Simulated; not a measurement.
# VPt2: one candidate structure

Aim: relax VPt2 from this start, structure reported for this formula (Immm, No. 71), and see where it ends.

Program: an electronic-structure code. Level of theory: DFT PBE, scalar-relativistic, plane waves, PAW. These are calculated values, not measurements.

### 1 The starting structure

The structure is orthorhombic, space group Immm (No. 71). Conventional cell: a = 2.730 Å, b = 3.800 Å, c = 8.323 Å, α = 90.00°, β = 90.00°, γ = 90.00°. V (site symmetry mmm) has 10 Pt at 2.69 to 2.84 Å and 2 V at 2.73 Å as nearest neighbours. Around Pt (site symmetry mm2) lie 7 Pt at 2.65 to 2.79 Å and 5 V at 2.69 to 2.84 Å.

Coordinates:

```
V Pt
1.0
    -1.36500    1.90000    4.16150
     1.36500   -1.90000    4.16150
     1.36500    1.90000   -4.16150
V Pt
1 2
Direct
  0.00000 0.00000 0.00000
  0.34100 0.34100 0.00000
  0.65900 0.65900 0.00000
```

### 2 Probe: one point at the start

Input file input.yaml:

```yaml
crystal:
  lattice:
    - [-1.365, 1.9, 4.1615]
    - [1.365, -1.9, 4.1615]
    - [1.365, 1.9, -4.1615]
  atoms:
    - { symbol: V, position: [0.0, 0.0, 0.0], spin: 2.0 }
    - { symbol: Pt, position: [0.341, 0.341, 0.0] }
    - { symbol: Pt, position: [0.659, 0.659, 0.0] }
basis:
  ecutwfc: 420
kpoints:
  mp_grid: { grid: [8, 8, 8] }
hamiltonian:
  xc: pbe
scf:
  occupations: { method: gaussian, width: 0.1 }
  lower_state_search: "off"
output:
  forces: true
  stress: true
  eigenvalues: true
  populations: true
magnetization:
  spin_polarized: true
```

The run is started by

```
> dft run input.yaml --threads 4 --pin off --max-ram 10240MiB --backend cpu --events-out ev --progress --plain --runs-dir out
```

Output (excerpt; [...] marks lines left out):

```text
Warning: RAYON_NUM_THREADS=4 ignored (pool sized by the plan → 4); use --threads N
[...]
Pseudopotentials: kind: paw
Pseudopotential: V, paw, valence charge 13, recommended cutoff 420 eV (normal), V.paw
Pseudopotential: Pt, paw, valence charge 18, recommended cutoff 420 eV (normal), Pt.paw
Functional definition: PBE
[...]
Crystal: 3 atoms, lattice volume = 43.171 Å³
Basis set: ecut = 420 eV, 851 PW (Γ), FFT grids on a1+a3, a2+a3, a3, exchange–correlation on 54×40×64 points (8 copies of the dense FFT grid, shifted against one another)
Bands: 31, of which v1, the nominal top of the filled ones, is band 25 counted from 1 (24 counted from 0)
Symmetry: 8 space group operations
Space group: Immm (ITA 71), of the structure as read, at distance tolerance 3.5e-5 Å
Magnetic group: BNS 71.533 (UNI 631), of the structure as read, at distance tolerance 3.5e-5 Å
[...]
WARN: the starting moments were not kept: the SCF closed with an absolute magnetisation of 5.6e-6 μB, where they sum to 2 μB in size (1 site). That is at most 0.1 of that sum. Measured as dr2_m measures the in/out step, that magnetisation stands 8.4e-12 eV from none, at or under the [...]
Free energy (F): -27960.094491 eV
[...]
E sigma→0 (E₀):  -27960.088865 eV
Entropy (-TS):   -0.011253 eV (-3.751 meV/atom)
Fermi energy:    21.859087 eV
[...]
--- Forces (eV/Å), atoms counted from 1 ---
  atom   1  V      0.00000000     0.00000000     0.00000000
  atom   2  Pt     0.00000000     0.00000000    -0.41679129
  atom   3  Pt     0.00000000     0.00000000     0.41679129
[...]
--- Stress (GPa, compression-positive) ---
        4.677392       0.000000       0.000000
        0.000000       4.788426       0.000000
        0.000000       0.000000       8.234631
  P = ⅓ Tr σ = 5.9001 GPa (59.001 kbar)
--- Band table (eV; the first three rows and the last of 190) ---
[...]
--- Löwdin populations: 3 sites ---
  site symbol       q [e]    m [muB]
     0      V     12.6735     0.0000
     1     Pt     17.9142    -0.0000
     2     Pt     17.9142    -0.0000
  spilling = 0.010165 (of n_electrons = 49.000000)
```

Run time: 8.4 s. Hardware: 4 threads of Intel Xeon Platinum 8488C (Sapphire Rapids), shared host; peak memory 0.53 GiB.

Per atom:

```csv
atom,Löwdin electrons
V1,12.67
Pt2,17.91
Pt3,17.91
```

The Löwdin counts miss 0.50 of the 49 electrons, which the atomic orbitals do not span, so they are no charges.

Read-out: pressure 5.9 GPa, largest force 0.42 eV/Å, gap on this mesh none (metal). Stress or forces are large, so a loose relaxation on a coarse mesh comes first.

### 3 A loose first relaxation

input.yaml, as its differences from that of step 2:

```diff
@@ -6,3 +6,3 @@
   atoms:
-    - { symbol: V, position: [0.0, 0.0, 0.0], spin: 2.0 }
+    - { symbol: V, position: [0.0, 0.0, 0.0] }
     - { symbol: Pt, position: [0.341, 0.341, 0.0] }
@@ -22,4 +22,6 @@
   eigenvalues: true
-  populations: true
-magnetization:
-  spin_polarized: true
+relax:
+  adjacent_minimum: "off"
+  f_tol: 0.04
+  max_steps: 70
+  cell: { stress_tol: 0.4 }
```

The run is started by

```
> dft run input.yaml --threads 4 --pin off --max-ram 10240MiB --backend cpu --events-out ev --progress --plain --runs-dir out
```

Output:

```text
Warning: RAYON_NUM_THREADS=4 ignored (pool sized by the plan → 4); use --threads N
basis.fft_grid_basis auto: the FFT boxes are laid along the combinations [[1, 0, 1], [0, 1, 1], [0, 0, 1]] of the cell's own vectors, 3.800, 2.730 and 4.774 Å long. The dense box has 27×20×32 points. Along the cell's own vectors, as sized, it would have 32×32×32, 1.90 times as many. Of the 8 symmetry operations that the crystal satisfies within crystal.symmetry.tolerance (time reversal apart; of a slab, those that keep its plane) the dense box along the cell's own vectors carries 8, and the one as laid loses 6 of those. basis.fft_grid_basis: typed keeps the cell's own vectors: state it where this run's energies or levels are differenced outside the engine with another run's, or held beside a run that keeps those vectors.
Engine: dft, x86_64-unknown-linux-gnu
[... 4 set-up lines as earlier in the session ...]
  parameter kappa = 0.804
  parameter beta = 0.06672455060314922
  exchange = pbe_x(kappa = kappa, mu = beta*pi^2/3)
  correlation = pbe_c(beta = beta)
Crystal: 3 atoms, lattice volume = 43.171 Å³
Basis set: ecut = 420 eV, 851 PW (Γ), FFT grids on a1+a3, a2+a3, a3, exchange–correlation on 54×40×64 points (8 copies of the dense FFT grid, shifted against one another)
Bands: 30, of which v1, the nominal top of the filled ones, is band 25 counted from 1 (24 counted from 0)
[... 2 set-up lines as earlier in the session ...]
k-points: 95 of 512
Non-local potential: V, projectors of the file, l = 0: 3, l = 1: 2, l = 2: 3, l = 3: 1
Non-local potential: Pt, projectors of the file, l = 0: 3, l = 1: 2, l = 2: 2, l = 3: 1
PAW form: soft (Blöchl's): semilocal exchange-correlation on the pseudo side does not see the compensation charge
PAW one-centre angular grid: V, 590 points (default); XC on 64 Gauss nodes
PAW one-centre angular grid: Pt, 590 points (default); XC on 64 Gauss nodes
Initial density: superposition of atomic densities (neutral atoms: chi_scale 0, normalization atom), corrected by the library's trained network
Initial wavefunctions: pseudopotential atomic-orbital guess
Functional: x = pbe(κ = 0.804, μ = 0.2195149727645171), c = pbe(β = 0.06672455060314922)
SCF iter   1: F=—  HF=-27960.091383 eV  |F-HF|=—  |Δ(HF+E_count)|=         —  Δρ=4.29e-3  dr2=2.37e-3  ethr=1.77e-3  ⟨swp⟩=4.6  Hψ=9444  notcnv=0
preconditioner: auto → Kerker (q_TF=auto, 2.786 Å⁻¹)  [metal: Δε(μ)=0.007 eV  Ē_g=5.803 eV  σ=0.100 eV  W_gap=0.04  n_scr=10 (ndim 8)  ℏωp=28.3 eV  f_vac=0.000  D(μ)=2.22/eV (n_scr^D=20)]
SCF iter   2: F=—  HF=-27960.094195 eV  |F-HF|=—  |Δ(HF+E_count)|=   2.81e-3  Δρ=2.25e-3  dr2=6.69e-4  ethr=4.84e-6  ⟨swp⟩=2.0  Hψ=4777  notcnv=0
SCF iter   3: F=—  HF=-27960.094486 eV  |F-HF|=—  |Δ(HF+E_count)|=   2.91e-4  Δρ=3.35e-4  dr2=2.96e-5  ethr=1.36e-6  ⟨swp⟩=2.2  Hψ=4202  notcnv=0
SCF iter   4: F=—  HF=-27960.094491 eV  |F-HF|=—  |Δ(HF+E_count)|=   5.08e-6  Δρ=8.04e-5  dr2=1.84e-6  ethr=6.04e-8  ⟨swp⟩=1.9  Hψ=3872  notcnv=0
iter 5 did not close the SCF: its close was put off for the readings that it lacked (scf_convergence_deferred on its scf_iter line)
SCF iter   5: F=-27960.094491 eV  HF=-27960.094491 eV  |F-HF|=6.97e-9  |Δ(HF+E_count)|=   9.66e-8  Δρ=1.67e-5  dr2=9.12e-8  ethr=3.76e-9  ⟨swp⟩=2.5  Hψ=4216  notcnv=0
SCF iter   6: F=-27960.094491 eV  HF=-27960.094491 eV  |F-HF|=1.10e-9  |Δ(HF+E_count)|=   2.22e-9  Δρ=3.91e-6  dr2=5.50e-9  ethr=1.86e-10  ⟨swp⟩=3.9  Hψ=9991  notcnv=0
SCF 1 converged in 6 iterations: F = -27960.094491 eV  dr2 = 5.50e-9
relax step   1: F+E_penalty+E_count = -27960.09449125 eV  Δ(F+E_penalty+E_count) = +0.000e0 eV  max|allowed force component| = 4.168e-1 eV/Å  Δτ_max = 0.0000 Å  P = +5.900 GPa  Ω = 43.171 Å³  (6 SCF iters, dr2 threshold 1.00e-7 eV, accepted)
Crystal: 3 atoms, lattice volume = 45.204 Å³
Basis set: ecut = 420 eV, 877 PW (Γ), FFT grids on a1+a3, a2+a3, a3, exchange–correlation on 54×40×64 points (8 copies of the dense FFT grid, shifted against one another)
Initial density: handed on by an earlier stage of this run
Initial wavefunctions: those handed on with the density
iter 1 solved again at ethr=1.13e-3 eV; its pass at ethr=3.10e-3 eV (dr2=5.54e-1 eV) is discarded
SCF iter   1: F=—  HF=-27960.138865 eV  |F-HF|=—  |Δ(HF+E_count)|=         —  Δρ=2.49e-2  dr2=5.56e-1  ethr=1.13e-3  ⟨swp⟩=1.0  Hψ=12751  notcnv=0
preconditioner: auto → Kerker (q_TF=auto, 2.765 Å⁻¹)  [metal: Δε(μ)=0.020 eV  Ē_g=5.602 eV  σ=0.100 eV  W_gap=0.11  n_scr=14 (ndim 8)  ℏωp=27.6 eV  f_vac=0.000  D(μ)=2.05/eV (n_scr^D=18)]
SCF iter   2: F=—  HF=-27960.105752 eV  |F-HF|=—  |Δ(HF+E_count)|=   3.31e-2  Δρ=1.30e-2  dr2=1.65e-1  ethr=1.13e-3  ⟨swp⟩=1.9  Hψ=3125  notcnv=0
SCF iter   3: F=—  HF=-27960.092181 eV  |F-HF|=—  |Δ(HF+E_count)|=   1.36e-2  Δρ=1.41e-3  dr2=8.63e-4  ethr=3.38e-4  ⟨swp⟩=1.0  Hψ=2853  notcnv=0
SCF iter   4: F=—  HF=-27960.092100 eV  |F-HF|=—  |Δ(HF+E_count)|=   8.08e-5  Δρ=3.42e-4  dr2=1.40e-4  ethr=1.76e-6  ⟨swp⟩=2.3  Hψ=4897  notcnv=0
SCF iter   5: F=—  HF=-27960.092074 eV  |F-HF|=—  |Δ(HF+E_count)|=   2.62e-5  Δρ=9.33e-5  dr2=2.47e-6  ethr=2.85e-7  ⟨swp⟩=1.1  Hψ=2846  notcnv=0
SCF iter   6: F=-27960.092074 eV  HF=-27960.092074 eV  |F-HF|=1.17e-7  |Δ(HF+E_count)|=   4.74e-7  Δρ=2.48e-5  dr2=2.47e-7  ethr=6.12e-10  ⟨swp⟩=5.5  Hψ=11691  notcnv=0
SCF 2 converged in 6 iterations: F = -27960.092074 eV  dr2 = 2.47e-7
relax step   2: F+E_penalty+E_count = -27960.09207358 eV  Δ(F+E_penalty+E_count) = +2.418e-3 eV  max|allowed force component| = 2.867e-1 eV/Å  Δτ_max = 0.0168 Å  P = -5.577 GPa  Ω = 45.204 Å³  energy of the carried Pulay correction = -1.033e-3 eV  (6 SCF iters, dr2 threshold 3.00e-7 eV, rejected (line search))
Crystal: 3 atoms, lattice volume = 44.183 Å³
Basis set: ecut = 420 eV, 869 PW (Γ), FFT grids on a1+a3, a2+a3, a3, exchange–correlation on 54×40×64 points (8 copies of the dense FFT grid, shifted against one another)
iter 1 solved again at ethr=3.09e-4 eV; its pass at ethr=3.10e-3 eV (dr2=1.52e-1 eV) is discarded
SCF iter   1: F=—  HF=-27960.128335 eV  |F-HF|=—  |Δ(HF+E_count)|=         —  Δρ=1.29e-2  dr2=1.44e-1  ethr=3.09e-4  ⟨swp⟩=1.0  Hψ=12561  notcnv=0
preconditioner: auto → Kerker (q_TF=auto, 2.776 Å⁻¹)  [metal: Δε(μ)=0.006 eV  Ē_g=5.566 eV  σ=0.100 eV  W_gap=0.03  n_scr=14 (ndim 8)  ℏωp=27.9 eV  f_vac=0.000  D(μ)=2.52/eV (n_scr^D=32)]
SCF iter   2: F=—  HF=-27960.120718 eV  |F-HF|=—  |Δ(HF+E_count)|=   7.62e-3  Δρ=6.88e-3  dr2=4.43e-2  ethr=2.95e-4  ⟨swp⟩=1.0  Hψ=2850  notcnv=0
SCF iter   3: F=—  HF=-27960.117274 eV  |F-HF|=—  |Δ(HF+E_count)|=   3.44e-3  Δρ=7.82e-4  dr2=6.18e-4  ethr=9.04e-5  ⟨swp⟩=1.0  Hψ=2851  notcnv=0
SCF iter   4: F=—  HF=-27960.117214 eV  |F-HF|=—  |Δ(HF+E_count)|=   6.08e-5  Δρ=1.71e-4  dr2=9.33e-6  ethr=1.26e-6  ⟨swp⟩=2.0  Hψ=3347  notcnv=0
SCF iter   5: F=—  HF=-27960.117214 eV  |F-HF|=—  |Δ(HF+E_count)|=   6.19e-7  Δρ=5.10e-5  dr2=1.45e-6  ethr=1.90e-8  ⟨swp⟩=2.1  Hψ=4554  notcnv=0
SCF iter   6: F=—  HF=-27960.117216 eV  |F-HF|=—  |Δ(HF+E_count)|=   2.34e-6  Δρ=1.20e-5  dr2=8.83e-8  ethr=2.95e-9  ⟨swp⟩=1.2  Hψ=2868  notcnv=0
SCF iter   7: F=—  HF=-27960.117216 eV  |F-HF|=—  |Δ(HF+E_count)|=   3.11e-9  Δρ=2.93e-6  dr2=4.00e-9  ethr=1.80e-10  ⟨swp⟩=1.9  Hψ=3452  notcnv=0
SCF iter   8: F=-27960.117216 eV  HF=-27960.117216 eV  |F-HF|=1.56e-10  |Δ(HF+E_count)|=  1.53e-10  Δρ=7.17e-7  dr2=2.72e-10  ethr=3.92e-12  ⟨swp⟩=4.0  Hψ=9018  notcnv=0
SCF 3 converged in 8 iterations: F = -27960.117216 eV  dr2 = 2.72e-10
relax step   3: F+E_penalty+E_count = -27960.11721647 eV  Δ(F+E_penalty+E_count) = -2.273e-2 eV  max|allowed force component| = 3.044e-2 eV/Å  Δτ_max = 0.0108 Å  P = -0.292 GPa  Ω = 44.183 Å³  energy of the carried Pulay correction = -5.197e-4 eV  (8 SCF iters, accepted)
Crystal: 3 atoms, lattice volume = 44.128 Å³
iter 1 solved again at ethr=1.04e-6 eV; its pass at ethr=3.10e-3 eV (dr2=5.07e-4 eV) is discarded
SCF iter   1: F=—  HF=-27960.117510 eV  |F-HF|=—  |Δ(HF+E_count)|=         —  Δρ=7.97e-4  dr2=4.87e-4  ethr=1.04e-6  ⟨swp⟩=2.6  Hψ=11702  notcnv=0
preconditioner: auto → Kerker (q_TF=auto, 2.776 Å⁻¹)  [metal: Δε(μ)=0.001 eV  Ē_g=5.636 eV  σ=0.100 eV  W_gap=0.01  n_scr=10 (ndim 8)  ℏωp=27.9 eV  f_vac=0.000  D(μ)=2.33/eV (n_scr^D=20)]
SCF iter   2: F=—  HF=-27960.117485 eV  |F-HF|=—  |Δ(HF+E_count)|=   2.49e-5  Δρ=4.06e-4  dr2=1.38e-4  ethr=9.94e-7  ⟨swp⟩=1.0  Hψ=2850  notcnv=0
SCF iter   3: F=—  HF=-27960.117458 eV  |F-HF|=—  |Δ(HF+E_count)|=   2.62e-5  Δρ=5.22e-5  dr2=2.63e-6  ethr=2.82e-7  ⟨swp⟩=1.0  Hψ=2850  notcnv=0
iter 4 did not close the SCF: its close was put off for the readings that it lacked (scf_convergence_deferred on its scf_iter line)
SCF iter   4: F=-27960.117458 eV  HF=-27960.117458 eV  |F-HF|=2.21e-8  |Δ(HF+E_count)|=   3.44e-7  Δρ=1.27e-5  dr2=6.01e-8  ethr=5.36e-9  ⟨swp⟩=1.2  Hψ=2871  notcnv=0
iter 5 did not close the SCF: its close was put off for the readings that it lacked (scf_convergence_deferred on its scf_iter line)
SCF iter   5: F=-27960.117458 eV  HF=-27960.117458 eV  |F-HF|=7.93e-10  |Δ(HF+E_count)|=   1.74e-8  Δρ=2.66e-6  dr2=2.06e-9  ethr=1.23e-10  ⟨swp⟩=2.0  Hψ=4091  notcnv=0
SCF iter   6: F=-27960.117458 eV  HF=-27960.117458 eV  |F-HF|=1.75e-10  |Δ(HF+E_count)|=  8.00e-11  Δρ=9.53e-7  dr2=4.44e-10  ethr=4.20e-12  ⟨swp⟩=1.0  Hψ=8209  notcnv=0
SCF 4 converged in 6 iterations: F = -27960.117458 eV  dr2 = 4.44e-10
relax step   4: F+E_penalty+E_count = -27960.11745806 eV  Δ(F+E_penalty+E_count) = -2.416e-4 eV  max|allowed force component| = 6.887e-3 eV/Å  Δτ_max = 0.0003 Å  P = +0.004 GPa  Ω = 44.128 Å³  energy of the carried Pulay correction = -4.922e-4 eV  (6 SCF iters, dr2 threshold 3.00e-7 eV, accepted)
Basis set: ecut = 420 eV, 869 PW (Γ), FFT grids on a1+a3, a2+a3, a3, exchange–correlation on 54×40×72 points (8 copies of the dense FFT grid, shifted against one another)
Initial wavefunctions: pseudopotential atomic-orbital guess (no wavefunctions were taken with the density)
iter 1 solved again at ethr=2.08e-8 eV; its pass at ethr=3.10e-3 eV (dr2=1.02e-5 eV) is discarded
SCF iter   1: F=—  HF=-27960.117932 eV  |F-HF|=—  |Δ(HF+E_count)|=         —  Δρ=1.10e-4  dr2=3.18e-7  ethr=2.08e-8  ⟨swp⟩=3.0  Hψ=16999  notcnv=0
preconditioner: auto → Kerker (q_TF=auto, 2.776 Å⁻¹)  [metal: Δε(μ)=0.008 eV  Ē_g=5.638 eV  σ=0.100 eV  W_gap=0.05  n_scr=10 (ndim 8)  ℏωp=27.9 eV  f_vac=0.000  D(μ)=2.32/eV (n_scr^D=20)]
SCF iter   2: F=—  HF=-27960.117941 eV  |F-HF|=—  |Δ(HF+E_count)|=   8.77e-6  Δρ=5.63e-5  dr2=8.14e-8  ethr=6.49e-10  ⟨swp⟩=2.0  Hψ=5167  notcnv=0
iter 3 did not close the SCF: its close was put off for the readings that it lacked (scf_convergence_deferred on its scf_iter line)
SCF iter   3: F=-27960.117943 eV  HF=-27960.117943 eV  |F-HF|=1.64e-9  |Δ(HF+E_count)|=   2.22e-6  Δρ=2.18e-6  dr2=4.18e-10  ethr=1.66e-10  ⟨swp⟩=3.0  Hψ=5186  notcnv=0
iter 4 did not close the SCF: its close was put off for the readings that it lacked (scf_convergence_deferred on its scf_iter line)
SCF iter   4: F=-27960.117943 eV  HF=-27960.117943 eV  |F-HF|=1.82e-11  |Δ(HF+E_count)|=   1.80e-9  Δρ=2.96e-7  dr2=3.14e-11  ethr=1.00e-12  ⟨swp⟩=2.0  Hψ=3902  notcnv=0
iter 5 did not close the SCF: its close was put off for the readings that it lacked (scf_convergence_deferred on its scf_iter line)
SCF iter   5: F=-27960.117943 eV  HF=-27960.117943 eV  |F-HF|=3.64e-12  |Δ(HF+E_count)|=  7.28e-12  Δρ=7.12e-8  dr2=2.41e-12  ethr=1.00e-12  ⟨swp⟩=1.0  Hψ=2850  notcnv=0
iter 6 did not close the SCF: its close was put off for the readings that it lacked (scf_convergence_deferred on its scf_iter line)
SCF iter   6: F=-27960.117943 eV  HF=-27960.117943 eV  |F-HF|=0.00e0  |Δ(HF+E_count)|=  7.28e-12  Δρ=1.85e-8  dr2=1.04e-13  ethr=1.00e-12  ⟨swp⟩=1.0  Hψ=2850  notcnv=0
SCF iter   7: F=-27960.117943 eV  HF=-27960.117943 eV  |F-HF|=1.82e-11  |Δ(HF+E_count)|=  1.46e-11  Δρ=5.82e-9  dr2=2.06e-14  ethr=1.00e-12  ⟨swp⟩=1.0  Hψ=6080  notcnv=0
SCF 5 converged in 7 iterations: F = -27960.117943 eV  dr2 = 2.06e-14
relax step   5: F+E_penalty+E_count = -27960.11794285 eV  Δ(F+E_penalty+E_count) = -4.848e-4 eV  max|allowed force component| = 6.842e-3 eV/Å  Δτ_max = 0.0000 Å  P = -0.001 GPa  Ω = 44.128 Å³  stress off target by 5.94e-2 GPa  SCF on the basis re-selected at this cell (its energy is not comparable with the rows above)  (7 SCF iters)
basis re-selected at this cell: Δ(F+E_penalty+E_count) = -4.848e-4 eV, ΔP = -0.005 GPa vs the last step (what re-selecting the basis moved, of the pressure what is left beyond the Pulay correction that the steps carried, after the strain that the cell walked since its last selection, with what the two solves' SCF thresholds leave and, on support functions, any second-order correction that the steps lacked; it is no measure of the basis error at this ecutwfc). The dense FFT grid was sized anew with the basis: this SCF ran on 27×20×36 points, the steps before it on 27×20×32, so part of this shift can come from that change (see relax.cell in the input reference). This SCF's stress stands 5.94e-2 GPa from its target on what of the cell is left free (relax.cell.stress_tol is 4.00e-1 GPa) and its largest allowed force component is 6.84e-3 eV/Å (relax.f_tol is 4.00e-2 eV/Å): within both
SCF converged after 7 iterations
Free energy (F): -27960.117943 eV
Harris-Foulkes:  -27960.117943 eV  (|F-HF|=1.82e-11)
Internal energy: -27960.106362 eV  (E = F + TS)
E sigma→0 (E₀):  -27960.112153 eV
Entropy (-TS):   -0.011581 eV (-3.860 meV/atom)
Fermi energy:    21.270959 eV
--- Per-component energies (eV) ---
  E_band       = -435.183238
  E_kinetic    = 1611.112468
  E_local      = -3917.190088  (includes V_loc(G=0)·N_el)
  E_nonlocal   = 350.273635
  E_hartree    = 1533.370476
  E_xc         = -655.522926
  E_vxc        = -773.060350  (∫ρ·V_xc dr)
  E_paw        = -20019.250141  (= ΣΔE_a)
  E_vpaw       = -773.060490  (= ΣTr[D̂ρ^β])
  E_aug_tail   = 0.000637  (compensation charges beyond the density's cutoff)
  E_ewald      = -6862.900424
  E_smearing   = -0.011581  (= −TS)
  E_closure    = 0.000000  (closes the sum)
  Σ components = -27960.117943   (vs F -27960.117943, Δ=0.00e0)
--- Forces (eV/Å), atoms counted from 1 ---
  atom   1  V      0.00000000     0.00000000     0.00000000
  atom   2  Pt    -0.00000000     0.00000000    -0.00684184
  atom   3  Pt     0.00000000     0.00000000     0.00684184
  max |Σ_I F_I| component: 8.67e-19 eV/Å
--- Stress (GPa, compression-positive) ---
        0.007388      -0.000000       0.000000
       -0.000000       0.050493      -0.000000
        0.000000      -0.000000      -0.059438
  P = ⅓ Tr σ = -0.0005 GPa (-0.005 kbar)
--- Band table (eV; the first three rows and the last of 95) ---
  k-point 0: bands = ["-77.3807", "-77.3528", "-43.3894", "-31.6973", "-31.6881", "-31.5172", "-31.4901", "-31.4288", "-31.4266", "-17.2636", "-17.2183", "-16.9426", "11.7794", "15.2566", "16.2459", "16.3465", "17.1569", "17.3500", "17.7385", "18.1733", "19.3419", "19.4762", "19.7662", "20.4011", "20.4228", "21.3083", "22.2462", "22.8361", "25.8438", "26.1080"]
  k-point 1: bands = ["-77.3774", "-77.3524", "-43.3831", "-31.6954", "-31.6762", "-31.5306", "-31.5216", "-31.4699", "-31.4222", "-17.2571", "-17.2150", "-16.9962", "12.3924", "15.7031", "16.3765", "16.5118", "16.8227", "17.3047", "17.4193", "18.1619", "18.8818", "19.1139", "19.6489", "20.1689", "21.3936", "21.4264", "22.1979", "22.9052", "26.6196", "26.6307"]
  k-point 2: bands = ["-77.3693", "-77.3513", "-43.3677", "-31.6943", "-31.6638", "-31.5956", "-31.5820", "-31.5209", "-31.4216", "-17.2429", "-17.2054", "-17.1236", "13.8571", "15.9763", "16.4494", "16.5541", "16.6772", "17.3072", "17.6319", "18.0362", "18.3507", "19.0507", "19.9204", "20.6456", "21.3675", "21.8303", "22.1856", "22.5013", "26.3256", "27.3213"]
  k-point 94: bands = ["-77.3725", "-77.3610", "-43.3898", "-31.7060", "-31.5947", "-31.5310", "-31.5044", "-31.4990", "-31.4123", "-17.2680", "-17.2173", "-16.9422", "13.6049", "14.4277", "14.9559", "15.5460", "16.3689", "17.4788", "18.5474", "18.5895", "18.6309", "19.6376", "20.1151", "20.4693", "20.9085", "22.6265", "22.7522", "22.8092", "23.1493", "23.7583"]
--- Relaxed structure (4 steps of the walk, 3 accepted, 1 SCFs on fresh bases) ---
  F+E_penalty+E_count = -27960.11794285 eV   max|allowed force component| = 6.842e-3 eV/Å   (the final SCF, on the basis selected at the relaxed cell)
  cell:  # Å, volume = 44.1285 Å³
    - [-1.3725727301864348, 1.9088106220127652, 4.210761002762484]
    - [1.3725727301864348, -1.9088106220127652, 4.210761002762484]
    - [1.3725727301864348, 1.9088106220127652, -4.210761002762484]
  atoms:
    - { symbol: V, position: [-6.947508814837629e-20, -6.947508814837629e-20, 0.0] }
    - { symbol: Pt, position: [0.33973967218218565, 0.33973967218218565, 0.0] }
    - { symbol: Pt, position: [0.6602603278178149, 0.6602603278178149, 0.0] }
```

Wall time 9.1 s (4 threads of Intel Xeon Platinum 8488C (Sapphire Rapids), shared host); peak memory 0.49 GiB.

Step by step:

```
step  energy from step 1 (eV/cell)  largest force component (eV/Å)  pressure (GPa)  volume (Å³)
   1                        0.0000                          0.4168            5.90        43.17
   2                        0.0024                          0.2867           -5.58        45.20
   3                       -0.0227                          0.0304           -0.29        44.18
   4                       -0.0230                          0.0069            0.00        44.13
   5                       -0.0235                          0.0068            0.00        44.13
```

Step 1 is the start. Step 5 repeats the geometry before it on a plane-wave basis chosen anew for that cell, so its energy need not be comparable with the rows above. Step 2 was tried and not accepted.

Lengths and angles in the start's conventional setting:

|  | before | after | change |
| --- | --- | --- | --- |
| a (Å) | 2.730 | 2.745 | +0.6 % |
| b (Å) | 3.800 | 3.818 | +0.5 % |
| c (Å) | 8.323 | 8.422 | +1.2 % |
| volume (Å³/atom) | 14.39 | 14.71 | +2.2 % |
| shortest distance (Å) | 2.647 | 2.699 | +2.0 % |
| space group (0.01 Å) | Immm | Immm | same |

The run keeps the 8 symmetry operations of the start, so it could not have lowered the symmetry.

[end of part 1 of 2]
